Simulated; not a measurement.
# CaEu3 (Fm-3m): equation of state with a fit, by script

The task is an equation of state with a fit, for CaEu3 (Fm-3m).

All numbers are computed with an electronic-structure code, driven from Python. Level of theory: DFT r2SCAN, plane waves, PAW.

### 1 The structure

It takes space group Fm-3m (No. 225, cubic). The conventional cell has a = 8.930 Å, b = 8.930 Å, c = 8.930 Å, α = 90.00°, β = 90.00°, γ = 90.00°. Around Ca (site symmetry m-3m) lie 8 Eu at 3.87 Å. Around Eu (site symmetry -43m) lie 4 Ca at 3.87 Å and 4 Eu at 3.87 Å. Eu (site symmetry m-3m) is surrounded by 8 Eu at 3.87 Å.

The script holds or builds the structure itself.

### 2 The script

Contents of eos_caeu3.py:

```python
'''Energy against volume for CaEu3, with a fit.'''

from dataclasses import dataclass

import dft
from ase.eos import EquationOfState
from ase.units import GPa
import numpy as np


@dataclass(frozen=True)
class RunConfig:
    functional: str = 'r2SCAN'
    cutoff: int = 530
    occupations: str = 'fermi_dirac'
    width_ev: float = 0.15
    kgrid: tuple[int, ...] = (5, 5, 5)


settings = RunConfig()

VECTORS = np.array([
    [0.0, 4.46499, 4.46499],
    [4.46499, 0.0, 4.46499],
    [4.46499, 4.46499, 0.0],
])
SITES = [
    ('Ca', [0.0, 0.0, 0.0], 0.0),
    ('Eu', [0.25, 0.25, 0.25], 7),
    ('Eu', [0.75, 0.75, 0.75], 7),
    ('Eu', [0.5, 0.5, 0.5], 7),
]


def make_crystal(cell):
    crystal = dft.Crystal(lattice=dft.Lattice.of(cell))
    for symbol, position, moment in SITES:
        crystal = crystal.atom(symbol, position, moment=moment or None)
    return crystal


def main() -> None:
    # uniform scaling of the cell
    volumes, energies, pressures = [], [], []
    for scale in np.linspace(0.94, 1.06, 7):
        cell = VECTORS * scale ** (1 / 3)
        calc = (
            make_crystal(cell).calculation()
            .functional(settings.functional)
            .basis(settings.cutoff)
            .occupations(settings.occupations, width=settings.width_ev)  # the run then minimises F = E - TS
            .spin('collinear')
            .kpoints(*settings.kgrid)
            .stress()  # positive in compression
        )
        data = calc.run().report
        volumes.append(abs(np.linalg.det(cell)) / len(SITES))
        energies.append(data['free_energy_ev'] / len(SITES))
        pressures.append(np.trace(data['stress_gpa']) / 3)
        print(f'V = {volumes[-1]:8.4f} A^3/atom  F = {energies[-1]:.5f} eV/atom  P = {pressures[-1]:8.3f} GPa')

    eos = EquationOfState(volumes, energies, eos='vinet')
    v0, e0, bulk = eos.fit()
    print(f'V0 = {v0:.4f} A^3/atom, E0 = {e0:.5f} eV/atom, B = {bulk / GPa:.1f} GPa')
    eos.plot('eos.png')


if __name__ == '__main__':
    main()
```

### 3 Running it

On the command line:

```bash
$ python eos_caeu3.py
```

What it wrote:

```text
V =  41.8369 A^3/atom  F = -7040.59313 eV/atom  P =    0.778 GPa
V =  42.7270 A^3/atom  F = -7040.59651 eV/atom  P =    0.439 GPa
V =  43.6172 A^3/atom  F = -7040.59804 eV/atom  P =    0.124 GPa
V =  44.5073 A^3/atom  F = -7040.59792 eV/atom  P =   -0.167 GPa
V =  45.3975 A^3/atom  F = -7040.59624 eV/atom  P =   -0.436 GPa
V =  46.2876 A^3/atom  F = -7040.59310 eV/atom  P =   -0.684 GPa
V =  47.1778 A^3/atom  F = -7040.58867 eV/atom  P =   -0.913 GPa
V0 = 43.9861 A^3/atom, E0 = -7040.59819 eV/atom, B = 14.5 GPa
```

Wall time 8.2 min (1 thread of Arm Neoverse V1, shared host); peak memory 1.2 GiB.

### 4 What each run gave

The 7 runs, in the order started:

```tsv
run	volume (Å³/atom)	energy from run 3 (meV/atom)	pressure (GPa)	moment (μB/cell)	SCF cycles	CPU time (s)
1	41.837	4.91	0.78	23.44	19	69
2	42.727	1.53	0.44	23.45	20	67
3	43.617	0.00	0.12	23.45	21	71
4	44.507	0.12	-0.17	23.44	20	69
5	45.397	1.80	-0.44	23.44	20	67
6	46.288	4.94	-0.68	23.42	20	74
7	47.178	9.37	-0.91	23.41	20	76
```

Energies are free energies F = E - TS of the smeared occupations. 

### 5 Outcome

| quantity | value |
| --- | --- |
| runs compared | 7 |
| range of energy | 9.37 meV/atom |
| lowest point, volume (Å³/atom) | 43.617 |
| equilibrium volume (fit) | 43.99 Å³/atom |
| bulk modulus (fit) | 14 GPa |

**Reading.** A third-order Birch-Murnaghan fit through the 7 points (the script's own form differs a little) has its minimum at 43.99 Å³ an atom, 1.2 % below the typed cell, with a bulk modulus of 14 GPa and dB/dP = 2.9. From that minimum the energy rises by 5.1 meV an atom on the compressed side and 9.5 meV on the expanded side. Notes:
- Open f shells: without a Hubbard U, without spin-orbit coupling; the state reached hangs on the start and needn't be the lowest.
- The mesh is modest for a metal, so energies can be off by several to tens of meV an atom and pressures by half a GPa or more; differences at equal mesh fare better.
- The smearing is wide enough that free energy and stress hold a thermal part of the electrons.
- Pressure is positive in compression.
- r2SCAN tends to overestimate the moments of itinerant magnets.
- The structure comes from a database of computed cells and needn't be a stable or known phase.
